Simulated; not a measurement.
# C2H4GeS: a spread of methods, bases and states

How do the results and run time of C2H4GeS respond when the settings are drawn wide?

Program: an electronic-structure code, Gaussian basis. Level of theory: the settings change from run to run. These are calculated values, not measurements.

## 1. The geometry

The structure was relaxed beforehand with PBE0-D4/def2-TZVP.

8 atoms, charge 0, spin multiplicity 1.

Atoms are counted from 1 here; the program's logs count them from 0.

Bond lengths: S1–C2 1.598 Å, C2–C3 1.462 Å, C2–Ge4 1.940 Å, C3–Ge4 2.001 Å, C3–H5 1.088 Å, C3–H6 1.092 Å, Ge4–H7 1.526 Å, Ge4–H8 1.526 Å. Angles: S1–C2–C3 137.3°, S1–C2–Ge4 144.9°, C3–C2–Ge4 70.5°, C2–C3–Ge4 66.0°, C2–C3–H5 119.8°, C2–C3–H6 114.3°, Ge4–C3–H5 132.8°, Ge4–C3–H6 102.6°, H5–C3–H6 113.3°, C2–Ge4–C3 43.5°, C2–Ge4–H7 117.7°, C2–Ge4–H8 123.8°, C3–Ge4–H7 121.5°, C3–Ge4–H8 111.7°, H7–Ge4–H8 117.0°.

## 2. PBE-QIDH/aug-pcseg-2

Contents of in.yaml:

```yaml
crystal:
  periodic: [false, false, false]
  atoms:
    - {symbol: S, position_ang: [-1.689016, 1.850283, 0.675775]}
    - {symbol: C, position_ang: [-0.644916, 0.659791, 0.464467]}
    - {symbol: C, position_ang: [0.783890, 0.520402, 0.189531]}
    - {symbol: Ge, position_ang: [-0.319873, -1.024052, -0.441974]}
    - {symbol: H, position_ang: [1.314158, 1.312849, -0.333622]}
    - {symbol: H, position_ang: [1.358343, 0.083975, 1.009245]}
    - {symbol: H, position_ang: [-0.766267, -1.143193, -1.895886]}
    - {symbol: H, position_ang: [0.055779, -2.317157, 0.276663]}
basis:
  gaussian: {orbitals: aug-pcseg-2}
hamiltonian: {xc: {name: PBE-QIDH}}
```

Launch:

```sh
dft run in.yaml --threads 2 --pin off --events-out ev --progress --plain --max-ram 4352MiB
```

Log:

```text
Functional definition: PBE-QIDH
  name "PBE-QIDH"
  cite "Brémond, Sancho-García, Pérez-Jiménez & Adamo, J. Chem. Phys. 141, 031101 (2014) doi:10.1063/1.4890314"
  cite "Perdew, Burke & Ernzerhof, Phys. Rev. Lett. 77, 3865 (1996) doi:10.1103/PhysRevLett.77.3865"
  parameter a = 3^(-1/3)
  parameter c = 1/3
  exchange = (1 - a)*pbe_x + a*exact_x
  correlation = (1 - c)*pbe_c + c*(mp2_os + mp2_ss)
1811 factors; integrals over basis functions are off by at most 1.2e-3 eV
mean field evaluation 1: about -69454.4620 eV, gradient 4.2e1 eV
mean field evaluation 2: about -69454.6132 eV, gradient 4.2e1 eV
mean field evaluation 4: about -69458.9438 eV, gradient 6.2e0 eV
mean field evaluation 8: about -69459.0528 eV, gradient 4.0e-1 eV
mean field evaluation 16: about -69459.0536 eV, gradient 2.0e-3 eV
mean field -69459.05361756 eV, -2552.5731394078 hartree, gradient 5.8e-6 eV, S^2 0.000000; 0 other end points of the search recorded, 0 dependent functions left out
16 core orbitals not correlated: weight in the atoms' cores, before any rotation towards them, 1.000 or more for the frozen orbitals, at most 0.000 for the correlated occupied ones
reference -69459.05363726 eV, -2552.5731401319 hartree; 16, 16 occupied and 261, 261 virtual orbitals, 1811 factors
second order -21.68639429 eV of doubles, -0.00000000 eV of singles
Total energy: -69466.28243536 eV, -2552.8387935621 hartree
```

It took 25 s on 2 threads of Arm Neoverse V2, shared host; peak memory 1.1 GiB.

## 3. r2SCAN/def2-TZVP

This run has a grid of angular degree 23, finite nuclei, D3(BJ) with three-body dispersion, high accuracy, the search for lower states set to light.

Changes to in.yaml since step 2:

```diff
@@ -12,3 +12,6 @@
 basis:
-  gaussian: {orbitals: aug-pcseg-2}
-hamiltonian: {xc: {name: PBE-QIDH}}
+  gaussian: {orbitals: def2-TZVP, final_grid: {core_spheres: 8, valence_spheres: 7, degree: 23}, nuclear_model: gaussian}
+hamiltonian: {xc: {name: r2SCAN}, dispersion: d3bjatm}
+accuracy: high
+scf: {lower_state_search: light}
+output: {forces: true}
```

The command is unchanged.

Log, cut to the lines that bear on the results:

```text
Functional definition: r2SCAN
  name "r2SCAN"
  cite "Furness, Kaplan, Ning, Perdew & Sun, J. Phys. Chem. Lett. 11, 8208 (2020) doi:10.1021/acs.jpclett.0c02405"
  cite "Furness, Kaplan, Ning, Perdew & Sun, J. Phys. Chem. Lett. 11, 9248 (2020) doi:10.1021/acs.jpclett.0c03077"
  parent r2scan
[...]
2954 factors; integrals over basis functions are off by at most 4.6e-9 eV
[...]
mean field -69489.01320602 eV, -2553.6741339764 hartree, gradient 3.1e-8 eV, S^2 0.000000; 0 other end points of the search recorded, 0 dependent functions left out
[...]
reference -69489.01320691 eV, -2553.6741340090 hartree; 32, 32 occupied and 139, 139 virtual orbitals, 2954 factors
Total energy: -69489.06469980 eV, -2553.6760263378 hartree
Atom 0 at    -1.689016     1.850283     0.675775 Å, force    -0.153086     0.171297     0.016424 eV/Å
Atom 1 at    -0.644916     0.659791     0.464467 Å, force     0.135871    -0.014700     0.022734 eV/Å
Atom 2 at     0.783890     0.520402     0.189531 Å, force     0.015196     0.021346     0.025750 eV/Å
Atom 3 at    -0.319873    -1.024052    -0.441974 Å, force    -0.101018    -0.212405    -0.047942 eV/Å
Atom 4 at     1.314158     1.312849    -0.333622 Å, force     0.012739     0.027426     0.006209 eV/Å
Atom 5 at     1.358343     0.083975     1.009245 Å, force     0.022440    -0.016421    -0.006211 eV/Å
Atom 6 at    -0.766267    -1.143193    -1.895886 Å, force     0.030665     0.005787     0.017230 eV/Å
Atom 7 at     0.055779    -2.317157     0.276663 Å, force     0.037193     0.017670    -0.034193 eV/Å
Dipole moment:     0.377929    -0.395153    -0.149690 e Å
```

It took 11 s on 2 threads of Arm Neoverse V2, shared host; peak memory 0.61 GiB.

Largest force 0.240 eV/Å, dipole 2.72 D.

## 4. revPBE/def2-TZVP

Options: multiplicity 3, coordinates scaled by 1.05, D4 dispersion.

Contents of in.yaml:

```yaml
crystal:
  periodic: [false, false, false]
  atoms:
    - {symbol: S, position_ang: [-1.773467, 1.942798, 0.709564]}
    - {symbol: C, position_ang: [-0.677162, 0.692781, 0.487690]}
    - {symbol: C, position_ang: [0.823084, 0.546422, 0.199008]}
    - {symbol: Ge, position_ang: [-0.335866, -1.075255, -0.464073]}
    - {symbol: H, position_ang: [1.379866, 1.378491, -0.350303]}
    - {symbol: H, position_ang: [1.426260, 0.088174, 1.059707]}
    - {symbol: H, position_ang: [-0.804580, -1.200352, -1.990681]}
    - {symbol: H, position_ang: [0.058567, -2.433015, 0.290497]}
basis:
  gaussian: {orbitals: def2-TZVP}
magnetization: {spin_polarized: true, initial_magnetization: 2}
hamiltonian: {xc: {name: revPBE}, dispersion: d4}
output: {forces: true}
```

The command is unchanged.

Log, cut to the lines that bear on the results:

```text
Functional definition: revPBE
  name "revPBE"
  cite "Zhang & Yang, Phys. Rev. Lett. 80, 890 (1998) doi:10.1103/PhysRevLett.80.890"
  cite "Perdew, Burke & Ernzerhof, Phys. Rev. Lett. 77, 3865 (1996) doi:10.1103/PhysRevLett.77.3865"
[...]
1155 factors; their error is unknown
[...]
mean field -69483.10522173 eV, -2553.4570195583 hartree, gradient 4.4e-5 eV, S^2 2.005768; 2 other end points of the search recorded, 0 dependent functions left out
[...]
reference -69483.10527261 eV, -2553.4570214281 hartree; 33, 31 occupied and 138, 140 virtual orbitals, 1155 factors
Total energy: -69483.62589719 eV, -2553.4761540285 hartree
Atom 0 at    -1.773467     1.942798     0.709564 Å, force     0.416274    -0.956222    -0.354744 eV/Å
Atom 1 at    -0.677162     0.692781     0.487690 Å, force     1.054498     0.257895     0.430011 eV/Å
Atom 2 at     0.823084     0.546422     0.199008 Å, force    -0.614267    -0.631996     0.305811 eV/Å
Atom 3 at    -0.335866    -1.075255    -0.464073 Å, force     0.754681     0.945198    -0.365164 eV/Å
Atom 4 at     1.379866     1.378491    -0.350303 Å, force    -0.738204    -1.081686     0.307682 eV/Å
Atom 5 at     1.426260     0.088174     1.059707 Å, force    -0.635087     0.722439    -0.874602 eV/Å
Atom 6 at    -0.804580    -1.200352    -1.990681 Å, force     0.267301     0.044154     0.785291 eV/Å
Atom 7 at     0.058567    -2.433015     0.290497 Å, force    -0.505196     0.700218    -0.234284 eV/Å
Dipole moment:     0.250979    -0.352216    -0.160483 e Å
```

It took 6.5 s on 2 threads of Arm Neoverse V2, shared host.

Largest force 1.345 eV/Å, dipole 2.22 D, ⟨S²⟩ 2.006.

## 5. LC-wPBE/def2-TZVPP


Contents of in.yaml:

```yaml
crystal:
  periodic: [false, false, false]
  atoms:
    - {symbol: S, position_ang: [-1.579019, 1.676017, 0.681872]}
    - {symbol: C, position_ang: [-0.405652, 0.714574, 0.325061]}
    - {symbol: C, position_ang: [0.805636, 0.435660, 0.227522]}
    - {symbol: Ge, position_ang: [-0.399041, -1.088953, -0.219714]}
    - {symbol: H, position_ang: [1.376062, 1.502180, -0.297651]}
    - {symbol: H, position_ang: [1.363165, 0.205262, 1.053068]}
    - {symbol: H, position_ang: [-0.791194, -1.228436, -1.986074]}
    - {symbol: H, position_ang: [0.119827, -2.262320, 0.368072]}
basis:
  gaussian: {orbitals: def2-TZVPP, fitting: {mean_field: cc-pVTZ-jkfit}, final_grid: {core_spheres: 8, valence_spheres: 7, degree: 23}}
total_charge: 1
magnetization: {spin_polarized: false, initial_magnetization: 1}
hamiltonian: {xc: {name: LC-wPBE}}
output: {forces: true}
```

Same command.

Log, cut to the lines that bear on the results:

```text
Functional definition: LC-wPBE
  name "LC-wPBE"
  cite "Vydrov & Scuseria, J. Chem. Phys. 125, 234109 (2006) doi:10.1063/1.2409292"
  cite "Heyd & Scuseria, J. Chem. Phys. 120, 7274 (2004) doi:10.1063/1.1668634"
  cite "Ernzerhof & Perdew, J. Chem. Phys. 109, 3313 (1998) doi:10.1063/1.476928"
  cite "Perdew, Burke & Ernzerhof, Phys. Rev. Lett. 77, 3865 (1996) doi:10.1103/PhysRevLett.77.3865"
  parent pbe
[...]
606 factors; integrals over basis functions are off by at most 1.3e0 eV
606 factors; integrals over basis functions are off by at most 4.4e-5 eV
[...]
mean field -69468.28930384 eV, -2552.9125446186 hartree, gradient 3.1e-5 eV, S^2 0.750000; 2 other end points of the search recorded, 0 dependent functions left out
[...]
reference -69468.28930385 eV, -2552.9125446188 hartree; 32, 31 occupied and 176, 177 virtual orbitals, 606 factors
Total energy: -69468.28930385 eV, -2552.9125446188 hartree
Atom 0 at    -1.579019     1.676017     0.681872 Å, force    -0.793163     0.212632    -0.566719 eV/Å
Atom 1 at    -0.405652     0.714574     0.325061 Å, force    -8.981845     3.131214     3.363542 eV/Å
Atom 2 at     0.805636     0.435660     0.227522 Å, force     9.201505     3.101827    -4.915195 eV/Å
Atom 3 at    -0.399041    -1.088953    -0.219714 Å, force    -0.784271    -0.343842    -5.837593 eV/Å
Atom 4 at     1.376062     1.502180    -0.297651 Å, force    -1.135218    -3.604373     1.119178 eV/Å
Atom 5 at     1.363165     0.205262     1.053068 Å, force     1.508601    -1.183194     2.130899 eV/Å
Atom 6 at    -0.791194    -1.228436    -1.986074 Å, force     0.457229     0.367409     3.173209 eV/Å
Atom 7 at     0.119827    -2.262320     0.368072 Å, force     0.527162    -1.681672     1.532679 eV/Å
Dipole moment:     0.208150     0.075111     0.132467 e Å
```

It took 11 s on 2 threads of Arm Neoverse V2, shared host; peak memory 0.55 GiB.

Largest force 10.883 eV/Å.

## 6. B97/def2-mTZVPP

Set apart from the defaults: multiplicity 3.

Contents of in.yaml:

```yaml
crystal:
  periodic: [false, false, false]
  atoms:
    - {symbol: S, position_ang: [-1.689016, 1.850283, 0.675775]}
    - {symbol: C, position_ang: [-0.644916, 0.659791, 0.464467]}
    - {symbol: C, position_ang: [0.783890, 0.520402, 0.189531]}
    - {symbol: Ge, position_ang: [-0.319873, -1.024052, -0.441974]}
    - {symbol: H, position_ang: [1.314158, 1.312849, -0.333622]}
    - {symbol: H, position_ang: [1.358343, 0.083975, 1.009245]}
    - {symbol: H, position_ang: [-0.766267, -1.143193, -1.895886]}
    - {symbol: H, position_ang: [0.055779, -2.317157, 0.276663]}
basis:
  gaussian: {orbitals: def2-mTZVPP}
magnetization: {spin_polarized: true, initial_magnetization: 2}
hamiltonian: {xc: {name: B97}}
output: {forces: true}
```

Same command.

Log, cut to the lines that bear on the results:

```text
Functional definition: B97
  name "B97"
  cite "Becke, J. Chem. Phys. 107, 8554 (1997) doi:10.1063/1.475007"
[...]
      + integral(e_c_pw_opposite_spin*poly(b97_u_opposite, cos0, cos1, cos2))
1128 factors; integrals over basis functions are off by at most 1.1e-3 eV
[...]
mean field -69484.66496438 eV, -2553.5143390434 hartree, gradient 7.3e-5 eV, S^2 2.006854; 0 other end points of the search recorded, 0 dependent functions left out
[...]
reference -69484.66498766 eV, -2553.5143398990 hartree; 33, 31 occupied and 88, 90 virtual orbitals, 1128 factors
Total energy: -69484.66498766 eV, -2553.5143398990 hartree
Atom 0 at    -1.689016     1.850283     0.675775 Å, force    -1.790428     1.461705     0.129663 eV/Å
Atom 1 at    -0.644916     0.659791     0.464467 Å, force     1.000470    -0.952453     0.833360 eV/Å
Atom 2 at     0.783890     0.520402     0.189531 Å, force     0.375563    -0.754608    -0.087308 eV/Å
Atom 3 at    -0.319873    -1.024052    -0.441974 Å, force     0.539026     0.128106    -0.818726 eV/Å
Atom 4 at     1.314158     1.312849    -0.333622 Å, force    -0.014604    -0.088713    -0.384358 eV/Å
Atom 5 at     1.358343     0.083975     1.009245 Å, force     0.225587     0.267057     0.173053 eV/Å
Atom 6 at    -0.766267    -1.143193    -1.895886 Å, force     0.006462    -0.024470    -0.045963 eV/Å
Atom 7 at     0.055779    -2.317157     0.276663 Å, force    -0.342076    -0.036623     0.200279 eV/Å
Dipole moment:     0.251842    -0.365780    -0.167620 e Å
```

Run time: 12 s. Hardware: 2 threads of Arm Neoverse V2, shared host.

Largest force 2.315 eV/Å, dipole 2.28 D, ⟨S²⟩ 2.007.

## 7. B2PLYP/def2-mTZVPP

Set apart from the defaults: a grid of angular degree 23.

Changes to in.yaml since step 6:

```diff
@@ -12,5 +12,3 @@
 basis:
-  gaussian: {orbitals: def2-mTZVPP}
-magnetization: {spin_polarized: true, initial_magnetization: 2}
-hamiltonian: {xc: {name: B97}}
-output: {forces: true}
+  gaussian: {orbitals: def2-mTZVPP, final_grid: {core_spheres: 8, valence_spheres: 7, degree: 23}}
+hamiltonian: {xc: {name: B2PLYP}}
```

The command is unchanged.

Log, cut to the lines that bear on the results:

```text
Functional definition: B2PLYP
  name "B2PLYP"
  cite "Grimme, J. Chem. Phys. 124, 034108 (2006) doi:10.1063/1.2148954"
  cite "Becke, Phys. Rev. A 38, 3098 (1988) doi:10.1103/PhysRevA.38.3098"
  cite "Lee, Yang & Parr, Phys. Rev. B 37, 785 (1988) doi:10.1103/PhysRevB.37.785"
[...]
1128 factors; integrals over basis functions are off by at most 1.1e-3 eV
[...]
mean field -69468.74025035 eV, -2552.9291165971 hartree, gradient 4.4e-6 eV, S^2 0.000000; 0 other end points of the search recorded, 0 dependent functions left out
16 core orbitals not correlated: weight in the atoms' cores, before any rotation towards them, 1.000 or more for the frozen orbitals, at most 0.000 for the correlated occupied ones
reference -69468.74041302 eV, -2552.9291225750 hartree; 16, 16 occupied and 89, 89 virtual orbitals, 1128 factors
second order -22.06622300 eV of doubles, -0.00000000 eV of singles
Total energy: -69474.69829323 eV, -2553.1480706343 hartree
```

It took 2.8 s on 2 threads of Arm Neoverse V2, shared host.

## 8. wB97/def2-TZVPP

This run has charge +1, multiplicity 2, density fitting with cc-pVTZ-jkfit, high accuracy.

Changes to in.yaml since step 7:

```diff
@@ -12,3 +12,7 @@
 basis:
-  gaussian: {orbitals: def2-mTZVPP, final_grid: {core_spheres: 8, valence_spheres: 7, degree: 23}}
-hamiltonian: {xc: {name: B2PLYP}}
+  gaussian: {orbitals: def2-TZVPP, fitting: {mean_field: cc-pVTZ-jkfit}}
+total_charge: 1
+magnetization: {spin_polarized: true, initial_magnetization: 1}
+hamiltonian: {xc: {name: wB97}}
+accuracy: high
+output: {forces: true}
```

The command is unchanged.

Log, cut to the lines that bear on the results:

```text
Functional definition: wB97
  name "wB97"
  cite "Chai & Head-Gordon, J. Chem. Phys. 128, 084106 (2008) doi:10.1063/1.2834918"
  cite "Becke, J. Chem. Phys. 107, 8554 (1997) doi:10.1063/1.475007"
[...]
  # The coefficients of nought are those of the uniform gas.
[...]
      + integral(e_c_pw_opposite_spin*poly(b97_u_opposite, 1, cos1, cos2, cos3, cos4))
606 factors; integrals over basis functions are off by at most 1.3e0 eV
606 factors; integrals over basis functions are off by at most 5.7e-5 eV
[...]
mean field -69486.93018165 eV, -2553.5975842429 hartree, gradient 2.5e-8 eV, S^2 0.766055; 2 other end points of the search recorded, 0 dependent functions left out
[...]
reference -69486.93018073 eV, -2553.5975842090 hartree; 32, 31 occupied and 176, 177 virtual orbitals, 606 factors
Total energy: -69486.93018073 eV, -2553.5975842090 hartree
Atom 0 at    -1.689016     1.850283     0.675775 Å, force     0.610160    -1.136490    -0.355570 eV/Å
Atom 1 at    -0.644916     0.659791     0.464467 Å, force    -0.647450     1.856208     0.871337 eV/Å
Atom 2 at     0.783890     0.520402     0.189531 Å, force    -0.207386    -0.534576    -0.348887 eV/Å
Atom 3 at    -0.319873    -1.024052    -0.441974 Å, force     1.090903    -0.762894    -0.799780 eV/Å
Atom 4 at     1.314158     1.312849    -0.333622 Å, force    -0.164950     0.060954     0.073398 eV/Å
Atom 5 at     1.358343     0.083975     1.009245 Å, force    -0.127760    -0.151881     0.013951 eV/Å
Atom 6 at    -0.766267    -1.143193    -1.895886 Å, force    -0.236883     0.248887     0.351628 eV/Å
Atom 7 at     0.055779    -2.317157     0.276663 Å, force    -0.316633     0.419792     0.193922 eV/Å
Dipole moment:     0.061725     0.149314     0.069507 e Å
```

It took 90 s on 2 threads of Arm Neoverse V2, shared host; peak memory 1.1 GiB.

Largest force 2.150 eV/Å, ⟨S²⟩ 0.766.

## 9. HSE06/def2-TZVPD

This run has charge +1, multiplicity 2, D3(BJ) with three-body dispersion.

Changes to in.yaml since step 8:

```diff
@@ -12,7 +12,5 @@
 basis:
-  gaussian: {orbitals: def2-TZVPP, fitting: {mean_field: cc-pVTZ-jkfit}}
+  gaussian: {orbitals: def2-TZVPD}
 total_charge: 1
 magnetization: {spin_polarized: true, initial_magnetization: 1}
-hamiltonian: {xc: {name: wB97}}
-accuracy: high
-output: {forces: true}
+hamiltonian: {xc: {name: HSE06}, dispersion: d3bjatm}
```

Launched as before.

Log, cut to the lines that bear on the results:

```text
Functional definition: HSE06
  name "HSE06"
  cite "Heyd, Scuseria & Ernzerhof, J. Chem. Phys. 118, 8207 (2003) doi:10.1063/1.1564060"
  cite "Krukau, Vydrov, Izmaylov & Scuseria, J. Chem. Phys. 125, 224106 (2006) doi:10.1063/1.2404663"
  cite "Heyd & Scuseria, J. Chem. Phys. 120, 7274 (2004) doi:10.1063/1.1668634"
  cite "Ernzerhof & Perdew, J. Chem. Phys. 109, 3313 (1998) doi:10.1063/1.476928"
  cite "Perdew, Burke & Ernzerhof, Phys. Rev. Lett. 77, 3865 (1996) doi:10.1103/PhysRevLett.77.3865"
  parent pbe
[...]
  # The whole range is PBE's own exchange, as in plane waves. The composition of these papers is wPBEh.
[...]
1293 factors; their error is unknown
134 factors; integrals over basis functions are off by at most 8.6e-6 eV
[...]
mean field -69469.79358253 eV, -2552.9678258405 hartree, gradient 3.4e-5 eV, S^2 0.758928; 0 other end points of the search recorded, 0 dependent functions left out
reference -69469.79362532 eV, -2552.9678274133 hartree; 32, 31 occupied and 178, 179 virtual orbitals, 1293 factors
Total energy: -69469.93232058 eV, -2552.9729243701 hartree
```

It took 15 s on 2 threads of Arm Neoverse V2, shared host; peak memory 0.81 GiB.

⟨S²⟩ 0.759.

## 10. RPBE/aug-cc-pVDZ

Set apart from the defaults: charge -1, multiplicity 2, restricted open-shell orbitals, a grid of angular degree 23, D3(BJ) dispersion, relativity set to scalar.

Changes to in.yaml since step 9:

```diff
@@ -12,5 +12,6 @@
 basis:
-  gaussian: {orbitals: def2-TZVPD}
-total_charge: 1
-magnetization: {spin_polarized: true, initial_magnetization: 1}
-hamiltonian: {xc: {name: HSE06}, dispersion: d3bjatm}
+  gaussian: {orbitals: aug-cc-pVDZ, final_grid: {core_spheres: 8, valence_spheres: 7, degree: 23}}
+total_charge: -1
+magnetization: {spin_polarized: false, initial_magnetization: 1}
+hamiltonian: {xc: {name: RPBE}, dispersion: d3bj, pseudopotentials: {relativity: scalar}}
+output: {forces: true}
```

The command is unchanged.

Log, cut to the lines that bear on the results:

```text
Functional definition: RPBE
  name "RPBE"
  cite "Hammer, Hansen & Nørskov, Phys. Rev. B 59, 7413 (1999) doi:10.1103/PhysRevB.59.7413"
  cite "Perdew, Burke & Ernzerhof, Phys. Rev. Lett. 77, 3865 (1996) doi:10.1103/PhysRevLett.77.3865"
[...]
1491 factors; their error is unknown
[...]
mean field -69979.74355809 eV, -2571.7081417861 hartree, gradient 1.2e-5 eV, S^2 0.750000; 10 other end points of the search recorded, 0 dependent functions left out
[...]
reference -69979.74361210 eV, -2571.7081437706 hartree; 33, 32 occupied and 112, 113 virtual orbitals, 1491 factors
Total energy: -69980.94166906 eV, -2571.7521715519 hartree
Relativity: scalar
Atom 0 at    -1.689016     1.850283     0.675775 Å, force    -2.220230     2.526751     0.294154 eV/Å
Atom 1 at    -0.644916     0.659791     0.464467 Å, force     1.629282    -2.461523     0.274198 eV/Å
Atom 2 at     0.783890     0.520402     0.189531 Å, force    -0.152827    -0.224498     0.004187 eV/Å
Atom 3 at    -0.319873    -1.024052    -0.441974 Å, force    -0.524378     0.523673     0.012002 eV/Å
Atom 4 at     1.314158     1.312849    -0.333622 Å, force     0.445278     0.451534    -0.614214 eV/Å
Atom 5 at     1.358343     0.083975     1.009245 Å, force     0.553352    -0.044399     0.464782 eV/Å
Atom 6 at    -0.766267    -1.143193    -1.895886 Å, force     0.166442    -0.194647    -0.555172 eV/Å
Atom 7 at     0.055779    -2.317157     0.276663 Å, force     0.103080    -0.576892     0.120064 eV/Å
Dipole moment:     0.399718    -0.837719    -0.171007 e Å
```

It took 15 s on 2 threads of Arm Neoverse V2, shared host.

Largest force 3.376 eV/Å.

## 11. All runs side by side

```
               level  charge  multiplicity  geometry  functions  energy (eV)   time
PBE-QIDH/aug-pcseg-2       0             1   relaxed        293   -69466.282   25 s
    r2SCAN/def2-TZVP       0             1   relaxed        171   -69489.065   11 s
    revPBE/def2-TZVP       0             3    scaled        171   -69483.626  6.5 s
  LC-wPBE/def2-TZVPP       1             2    shaken        208   -69468.289   11 s
     B97/def2-mTZVPP       0             3   relaxed        121   -69484.665   12 s
  B2PLYP/def2-mTZVPP       0             1   relaxed        121   -69474.698  2.8 s
     wB97/def2-TZVPP       1             2   relaxed        208   -69486.930   90 s
    HSE06/def2-TZVPD       1             2   relaxed        210   -69469.932   15 s
    RPBE/aug-cc-pVDZ      -1             2   relaxed        145   -69980.942   15 s
```

## 12. Outcome

| quantity | value |
| --- | --- |
| runs | 9 |
| quickest | B2PLYP/def2-mTZVPP, 2.8 s |
| slowest | wB97/def2-TZVPP, 90 s |
| spread of total energies, same state and geometry | 22.8 eV |

**Reading.** Run time spans a factor of 32, from B2PLYP/def2-mTZVPP to wB97/def2-TZVPP. Relativity, where set, shifts totals too. At the PBE0-D4/def2-TZVP geometry and in the same state, other levels leave forces up to 0.24 eV/Å (r2SCAN/def2-TZVP).
